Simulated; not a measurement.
# TiAl₃: a line through an energy map

One line of a two-coordinate grid on TiAl3 (I4/mmm, No. 139; 4 atoms in the cell): volume per atom is varied, at c/a of the conventional cell = 2.242.

Program: an electronic-structure code. Level of theory: DFT PBE, scalar-relativistic, plane waves, PAW. These are calculated values, not measurements.

16 further runs of the same task are left out: 16 set aside as unsound or not needed. Runs told in other sessions of the task aren't counted.

## 1. The structure to begin with

The structure is tetragonal, space group I4/mmm (No. 139). The conventional cell has a = 3.845 Å, b = 3.845 Å, c = 8.622 Å, α = 90.00°, β = 90.00°, γ = 90.00°. Around Ti (site symmetry 4/mmm) lie 12 Al at 2.72 to 2.89 Å. Around Al (site symmetry 4/mmm) lie 4 Ti at 2.72 Å and 8 Al at 2.89 Å. Al (site symmetry -4m2) has 8 Al at 2.72 to 2.89 Å and 4 Ti at 2.89 Å in its first shell of neighbours.

Coordinates:

```xyz
4
Lattice="-1.9226 1.9226 4.3111 1.9226 -1.9226 4.3111 1.9226 1.9226 -4.3111" Properties=species:S:1:pos:R:3 pbc="T T T"
Ti    0.0000    0.0000    0.0000
Al    0.0000    0.0000    4.3111
Al    0.0000    1.9226    2.1556
Al    1.9226    0.0000    2.1556
```

It goes back to an entry of the Materials Project, which need not be the stable form.

It is the result of an earlier relaxation at this level (volume 15.94 Å³/atom; gap on the mesh: none (metal)).

## 2. What is varied

The energy is mapped over volume and the cell's shape.

The axes are (1) volume per atom: 7 values from 13.39 to 18.48 Å³; (2) c/a of the conventional cell: 7 values from 2.070 to 2.429.

Nothing else is relaxed (symmetry fixes all fractional coordinates). Energies count from the relaxed crystal. Points are written as (first, second).

## 3. Point (13.39 Å³, 2.242)

The input, input.yaml:

```yaml
crystal:
  lattice:
    - [-1.8140438976, 1.8140438976, 4.0677592017]
    - [1.8140438976, -1.8140438976, 4.0677592017]
    - [1.8140438976, 1.8140438976, -4.0677592017]
  atoms:
    - { symbol: Ti, position: [0.0, 0.0, 0.0] }
    - { symbol: Al, position: [0.5, 0.5, 0.0] }
    - { symbol: Al, position: [0.75, 0.25, 0.5] }
    - { symbol: Al, position: [0.25, 0.75, 0.5] }
basis:
  ecutwfc: 520.0
kpoints:
  mp_grid: { grid: [16, 16, 16] }
hamiltonian:
  xc: pbe
  pseudopotentials: { kind: paw, paw: { folder: soft_1 } }
scf:
  occupations: { method: gaussian, width: 0.15 }
output:
  forces: true
  stress: true
  eigenvalues: true
```

On the command line:

```
> dft run input.yaml --threads 2 --pin off --max-ram 4096MiB --backend cpu --events-out ev --progress --plain --runs-dir out
```

Standard output (excerpt; [...] marks lines left out):

```text
Warning: RAYON_NUM_THREADS=2 ignored (pool sized by the plan → 2); use --threads N
[...]
Pseudopotentials: kind: paw
Pseudopotential: Ti, paw, valence charge 12, recommended cutoff 420 eV (normal), <dir>
Pseudopotential: Al, paw, valence charge 3, recommended cutoff 420 eV (normal), <dir>
Functional definition: PBE
[...]
Crystal: 4 atoms, lattice volume = 53.544 Å³
Basis set: ecut = 520 eV, 1419 PW (Γ), exchange–correlation on 72×72×72 points (8 copies of the dense FFT grid, shifted against one another)
Bands: 15, of which v1, the nominal top of the filled ones, is band 11 counted from 1 (10 counted from 0)
Symmetry: 16 space group operations
Space group: I4/mmm (ITA 139), of the structure as read, at distance tolerance 3.8e-5 Å
k-points: 349 of 4096
[...]
SCF iter   1: F=—  HF=-4113.428223 eV  |F-HF|=—  |Δ(HF+E_count)|=         —  Δρ=3.25e-2  dr2=6.69e-1  ethr=3.10e-3  ⟨swp⟩=5.3  Hψ=27696  notcnv=0
[...]
SCF iter   7: F=-4113.058566 eV  HF=-4113.058566 eV  |F-HF|=3.12e-9  |Δ(HF+E_count)|=   5.15e-8  Δρ=3.17e-6  dr2=5.84e-9  ethr=4.76e-10  ⟨swp⟩=5.1  Hψ=22852  notcnv=0
[...]
SCF converged after 7 iterations
Free energy (F): -4113.058566 eV
[...]
E sigma→0 (E₀):  -4113.050139 eV
Entropy (-TS):   -0.016852 eV (-4.213 meV/atom)
Fermi energy:    11.573690 eV
[...]
--- Forces (eV/Å), atoms counted from 1 ---
  atom   1  Ti    -0.00000000     0.00000000     0.00000000
  atom   2  Al    -0.00000000     0.00000000    -0.00000000
  atom   3  Al    -0.00000000     0.00000000     0.00000000
  atom   4  Al     0.00000000     0.00000000     0.00000000
[...]
--- Stress (GPa, compression-positive) ---
       26.491800       0.000000       0.000000
        0.000000      26.491800       0.000000
        0.000000      -0.000000      25.408724
  P = ⅓ Tr σ = 26.1308 GPa (261.308 kbar)
--- Band table (eV; the first three rows and the last of 349) ---
  k-point 0: bands = ["-44.3691", "-20.7459", "-20.7459", "-20.6717", "0.6247", "8.5400", "8.7310", "9.8210", "10.1841", "10.1841", "12.5434", "13.6932", "13.6932", "13.8338", "15.1127"]
[...]
```

Wall time 22 s (2 threads of Arm Neoverse N1, shared host); peak memory 0.59 GiB.

That is 180 meV/atom from the zero.

## 4. Point (14.24 Å³, 2.242)

Changes to input.yaml since step 3:

```diff
@@ -2,5 +2,5 @@
   lattice:
-    - [-1.8140438976, 1.8140438976, 4.0677592017]
-    - [1.8140438976, -1.8140438976, 4.0677592017]
-    - [1.8140438976, 1.8140438976, -4.0677592017]
+    - [-1.851655453, 1.851655453, 4.152098258]
+    - [1.851655453, -1.851655453, 4.152098258]
+    - [1.851655453, 1.851655453, -4.152098258]
   atoms:
```

On the command line:

```
> dft run input.yaml --threads 2 --pin off --max-ram 4096MiB --backend cpu --events-out ev --progress --plain --runs-dir out
```

Standard output (excerpt; [...] marks lines left out):

```text
Warning: RAYON_NUM_THREADS=2 ignored (pool sized by the plan → 2); use --threads N
[...]
[... 4 set-up lines as earlier in the session ...]
[...]
Crystal: 4 atoms, lattice volume = 56.944 Å³
Basis set: ecut = 520 eV, 1555 PW (Γ), exchange–correlation on 80×80×80 points (8 copies of the dense FFT grid, shifted against one another)
Bands: 15, of which v1, the nominal top of the filled ones, is band 11 counted from 1 (10 counted from 0)
[... 2 set-up lines as earlier in the session ...]
k-points: 349 of 4096
[...]
SCF iter   1: F=—  HF=-4113.817924 eV  |F-HF|=—  |Δ(HF+E_count)|=         —  Δρ=3.11e-2  dr2=6.47e-1  ethr=3.10e-3  ⟨swp⟩=5.2  Hψ=27240  notcnv=0
[...]
SCF iter   7: F=-4113.489021 eV  HF=-4113.489021 eV  |F-HF|=3.26e-9  |Δ(HF+E_count)|=   4.17e-8  Δρ=3.12e-6  dr2=5.59e-9  ethr=4.76e-10  ⟨swp⟩=4.9  Hψ=22295  notcnv=0
[...]
SCF converged after 7 iterations
Free energy (F): -4113.489021 eV
[...]
E sigma→0 (E₀):  -4113.480158 eV
Entropy (-TS):   -0.017726 eV (-4.431 meV/atom)
Fermi energy:    10.797385 eV
[...]
--- Forces (eV/Å), atoms counted from 1 ---
  atom   1  Ti     0.00000000     0.00000000     0.00000000
  atom   2  Al     0.00000000     0.00000000     0.00000000
  atom   3  Al     0.00000000     0.00000000     0.00000000
  atom   4  Al     0.00000000    -0.00000000     0.00000000
[...]
--- Stress (GPa, compression-positive) ---
       15.196543       0.000000       0.000000
        0.000000      15.196543      -0.000000
        0.000000      -0.000000      14.464449
  P = ⅓ Tr σ = 14.9525 GPa (149.525 kbar)
--- Band table (eV; the first three rows and the last of 349) ---
  k-point 0: bands = ["-45.3414", "-21.6955", "-21.6955", "-21.6199", "0.1754", "7.8294", "8.0275", "9.1848", "9.4693", "9.4693", "11.7135", "12.7549", "12.7549", "13.0375", "13.9017"]
[...]
```

Wall time 22 s (2 threads of Arm Neoverse N1, shared host); peak memory 0.62 GiB.

Energy on the map's scale: 72 meV/atom.

## 5. Grid point (16.79 Å³, 2.242)

Changes to input.yaml since step 4:

```diff
@@ -2,5 +2,5 @@
   lattice:
-    - [-1.851655453, 1.851655453, 4.152098258]
-    - [1.851655453, -1.851655453, 4.152098258]
-    - [1.851655453, 1.851655453, -4.152098258]
+    - [-1.9561611701, 1.9561611701, 4.3864388343]
+    - [1.9561611701, -1.9561611701, 4.3864388343]
+    - [1.9561611701, 1.9561611701, -4.3864388343]
   atoms:
@@ -23 +23,5 @@
   eigenvalues: true
+  write_density: true
+  write_potential: true
+  elf: true
+  volumetric_format: npy
```

On the command line:

```
> dft run input.yaml --threads 2 --pin off --max-ram 4096MiB --backend cpu --events-out ev --progress --plain --runs-dir out
```

Standard output:

```text
Warning: RAYON_NUM_THREADS=2 ignored (pool sized by the plan → 2); use --threads N
Engine: dft, aarch64-unknown-linux-gnu
[... 4 set-up lines as earlier in the session ...]
  parameter kappa = 0.804
  parameter beta = 0.06672455060314922
  exchange = pbe_x(kappa = kappa, mu = beta*pi^2/3)
  correlation = pbe_c(beta = beta)
Crystal: 4 atoms, lattice volume = 67.140 Å³
Basis set: ecut = 520 eV, 1793 PW (Γ), exchange–correlation on 80×80×80 points (8 copies of the dense FFT grid, shifted against one another)
Bands: 15, of which v1, the nominal top of the filled ones, is band 11 counted from 1 (10 counted from 0)
[... 1 set-up line as earlier in the session ...]
Space group: I4/mmm (ITA 139), of the structure as read, at distance tolerance 4.1e-5 Å
k-points: 349 of 4096
Non-local potential: Ti, projectors of the file, l = 0: 3, l = 1: 2, l = 2: 3, l = 3: 1
Non-local potential: Al, projectors of the file, l = 0: 2, l = 1: 2, l = 2: 1
PAW form: soft (Blöchl's): semilocal exchange-correlation on the pseudo side does not see the compensation charge
PAW one-centre angular grid: Ti, 590 points (default); XC on 64 Gauss nodes
PAW one-centre angular grid: Al, 110 points (default); XC on 64 Gauss nodes
Initial density: superposition of atomic densities (chi_scale 0.1, normalization cell, long waves kept (reshape's long-wave potential 0.00 eV rms))
Initial wavefunctions: pseudopotential atomic-orbital guess
Functional: x = pbe(κ = 0.804, μ = 0.2195149727645171), c = pbe(β = 0.06672455060314922)
SCF iter   1: F=—  HF=-4113.972845 eV  |F-HF|=—  |Δ(HF+E_count)|=         —  Δρ=2.79e-2  dr2=6.12e-1  ethr=3.10e-3  ⟨swp⟩=5.2  Hψ=26605  notcnv=0
preconditioner: auto → Kerker (q_TF=auto, 2.248 Å⁻¹)  [metal: Δε(μ)=0.007 eV  Ē_g=5.288 eV  σ=0.150 eV  W_gap=0.03  n_scr=10 (ndim 8)  ℏωp=16.3 eV  f_vac=0.000  D(μ)=1.77/eV (n_scr^D=10)]
SCF iter   2: F=—  HF=-4113.844918 eV  |F-HF|=—  |Δ(HF+E_count)|=   1.28e-1  Δρ=1.76e-2  dr2=2.71e-1  ethr=2.91e-3  ⟨swp⟩=2.0  Hψ=9455  notcnv=0  defer=2
SCF iter   3: F=—  HF=-4113.723345 eV  |F-HF|=—  |Δ(HF+E_count)|=   1.22e-1  Δρ=1.83e-3  dr2=2.38e-3  ethr=1.29e-3  ⟨swp⟩=2.8  Hψ=8861  notcnv=0  defer=3
SCF iter   4: F=—  HF=-4113.722442 eV  |F-HF|=—  |Δ(HF+E_count)|=   9.03e-4  Δρ=4.34e-4  dr2=8.48e-5  ethr=1.13e-5  ⟨swp⟩=2.7  Hψ=8945  notcnv=0  defer=3
SCF iter   5: F=—  HF=-4113.722419 eV  |F-HF|=—  |Δ(HF+E_count)|=   2.26e-5  Δρ=9.63e-5  dr2=1.02e-5  ethr=4.04e-7  ⟨swp⟩=2.0  Hψ=8889  notcnv=0  defer=7
SCF iter   6: F=—  HF=-4113.722417 eV  |F-HF|=—  |Δ(HF+E_count)|=   1.54e-6  Δρ=2.25e-5  dr2=4.02e-7  ethr=4.84e-8  ⟨swp⟩=2.0  Hψ=6228  notcnv=0  defer=7
SCF iter   7: F=-4113.722417 eV  HF=-4113.722417 eV  |F-HF|=2.61e-8  |Δ(HF+E_count)|=   4.36e-8  Δρ=6.24e-6  dr2=3.20e-8  ethr=4.76e-10  ⟨swp⟩=7.7  Hψ=31537  notcnv=0
SCF 1 converged in 7 iterations: F = -4113.722417 eV  dr2 = 3.20e-8
SCF converged after 7 iterations
Free energy (F): -4113.722417 eV
Harris-Foulkes:  -4113.722417 eV  (|F-HF|=2.61e-8)
Internal energy: -4113.701845 eV  (E = F + TS)
E sigma→0 (E₀):  -4113.712131 eV
Entropy (-TS):   -0.020573 eV (-5.143 meV/atom)
Fermi energy:    8.886573 eV
--- Per-component energies (eV) ---
  E_band       = -167.291396
  E_kinetic    = 346.483761
  E_local      = -1279.643866  (includes V_loc(G=0)·N_el)
  E_nonlocal   = 91.267184
  E_hartree    = 545.410925
  E_xc         = -228.700979
  E_vxc        = -232.293654  (∫ρ·V_xc dr)
  E_paw        = -2450.446770  (= ΣΔE_a)
  E_vpaw       = -183.918947  (= ΣTr[D̂ρ^β])
  E_aug_tail   = -0.000023  (compensation charges beyond the density's cutoff)
  E_ewald      = -1138.072076
  E_smearing   = -0.020573  (= −TS)
  E_closure    = 0.000000  (closes the sum)
  Σ components = -4113.722417   (vs F -4113.722417, Δ=0.00e0)
--- Forces (eV/Å), atoms counted from 1 ---
  atom   1  Ti     0.00000000     0.00000000     0.00000000
  atom   2  Al     0.00000000     0.00000000     0.00000000
  atom   3  Al     0.00000000     0.00000000     0.00000000
  atom   4  Al     0.00000000     0.00000000     0.00000000
  max |Σ_I F_I| component: 1.04e-17 eV/Å
--- Stress (GPa, compression-positive) ---
       -5.009373       0.000000      -0.000000
        0.000000      -5.009373       0.000000
        0.000000       0.000000      -4.814918
  P = ⅓ Tr σ = -4.9446 GPa (-49.446 kbar)
--- Band table (eV; the first three rows and the last of 349) ---
  k-point 0: bands = ["-47.7397", "-24.0445", "-24.0445", "-23.9699", "-0.8703", "6.0616", "6.3491", "7.6089", "7.7259", "7.7259", "9.6561", "10.4960", "10.4960", "10.9087", "11.1030"]
  k-point 1: bands = ["-47.7396", "-24.0453", "-24.0451", "-23.9698", "-0.7927", "6.1266", "6.3141", "7.4569", "7.5140", "7.7083", "9.2921", "10.5812", "10.6040", "10.9223", "11.1639"]
  k-point 2: bands = ["-47.7395", "-24.0474", "-24.0470", "-23.9695", "-0.5614", "6.2082", "6.3090", "6.8756", "7.2821", "7.6708", "8.5650", "10.7161", "10.7390", "10.7587", "11.5422"]
  k-point 348: bands = ["-47.7397", "-24.0447", "-24.0447", "-23.9719", "0.6662", "1.5337", "6.9821", "7.9530", "7.9530", "8.6740", "9.5583", "9.5583", "9.7587", "11.8232", "13.0704"]
```

Wall time 36 s (2 threads of Arm Neoverse N1, shared host); peak memory 0.66 GiB.

Axes a, b and c in the maps are those of this run's conventional cell (a, b, c = 3.912, 3.912, 8.773 Å).

Density in a lattice plane of the grid's cell (edges 3.91 and 8.77 Å, at 0.000 of the third edge), which holds Ti and Al.

Values in e/Å³, 12 rows by 6 columns:
```
 1.84  0.44  0.17  0.17  0.17  0.44
 0.16  0.18  0.21  0.18  0.21  0.18
 0.12  0.17  0.15  0.05  0.15  0.17
 0.12  0.15  0.20  0.18  0.20  0.15
 0.14  0.20  0.19  0.17  0.19  0.20
 0.05  0.17  0.19  0.14  0.19  0.17
 0.14  0.20  0.19  0.17  0.19  0.20
 0.12  0.15  0.20  0.18  0.20  0.15
 0.12  0.17  0.15  0.05  0.15  0.17
 0.16  0.18  0.21  0.18  0.21  0.18
 1.84  0.44  0.17  0.17  0.17  0.44
12.18  2.70  0.15  0.14  0.15  2.70
```
Columns run along the first of these edges and rows up along the second, over one cell in 6 and 12 even steps from the bottom left corner. Atoms in the plane (fractional): Ti at (0.00, 0.00), Al at (0.00, 0.50), Al at (0.50, 0.75), Al at (0.50, 0.25).

ELF in the same plane.

Ten even steps from ' ' (0.02) to '@' (1.00):
```
##**::  --==--  ::**
--::..--++**++--..::
..::==**++++++**==::
--==**++..  ..++**==
::--++--  @@  --++--
..::====..  ..====::
::::==**++++++**==::
::--**************--
  ..****++==++****..
@@  ++**==--==**++  
  ..****++==++****..
::--**************--
::::==**++++++**==::
..::====..  ..====::
::--++--  @@  --++--
--==**++..  ..++**==
..::==**++++++**==::
--::..--++**++--..::
##**::  --==--  ::**
++##==  ::--::  ==##
```
Columns run along the first of these edges and rows up along the second, over one cell in 10 and 20 even steps from the bottom left corner. Atoms in the plane (fractional): Ti at (0.00, 0.00), Al at (0.00, 0.50), Al at (0.50, 0.75), Al at (0.50, 0.25).

Both are smooth fields of the valence electrons: close to the nuclei they are not physical.

Maxima of ELF outside the ion cores: 0.71 on the Al–Al line, 1.1 Å from Al.

On the map this point reads 14 meV/atom.

## 6. A further run, with the input changed

Changes to input.yaml since step 5:

```diff
@@ -6,3 +6,3 @@
   atoms:
-    - { symbol: Ti, position: [0.0, 0.0, 0.0] }
+    - { symbol: Xx, position: [0.0, 0.0, 0.0] }
     - { symbol: Al, position: [0.5, 0.5, 0.0] }
@@ -19,9 +19,6 @@
   occupations: { method: gaussian, width: 0.15 }
+  max_iter: 60
 output:
   forces: true
+  eigenvalues: true
   stress: true
-  eigenvalues: true
-  write_density: true
-  write_potential: true
-  elf: true
-  volumetric_format: npy
```

On the command line:

```
> dft run input.yaml --threads 2 --pin off --max-ram 4096MiB --backend cpu --events-out ev --progress --plain --runs-dir out
```

Standard output:

```text
Error: YAML parse error: error: line 7 column 17: `Xx` is not an element symbol (H … Og, case-exact)
 --> <input>:7:17
  |
5 |     - [1.9561611701, 1.9561611701, -4.3864388343]
6 |   atoms:
7 |     - { symbol: Xx, position: [0.0, 0.0, 0.0] }
  |                 ^ `Xx` is not an element symbol (H … Og, case-exact)
8 |     - { symbol: Al, position: [0.5, 0.5, 0.0] }
9 |     - { symbol: Al, position: [0.75, 0.25, 0.5] }
  |
```

Run time: 0.03 s. Hardware: 2 threads of Arm Neoverse N1, shared host; peak memory 0.02 GiB.

## 7. What went wrong

Nothing was computed: the input was turned down at the start. It says: «line 7 column 17: `Xx` is not an element symbol (H … Og, case-exact)»

One of the atoms is labelled with something that isn't a chemical symbol in the accepted spelling.

Remedy: mend the symbol.

(Continued in part 2 of 2.)
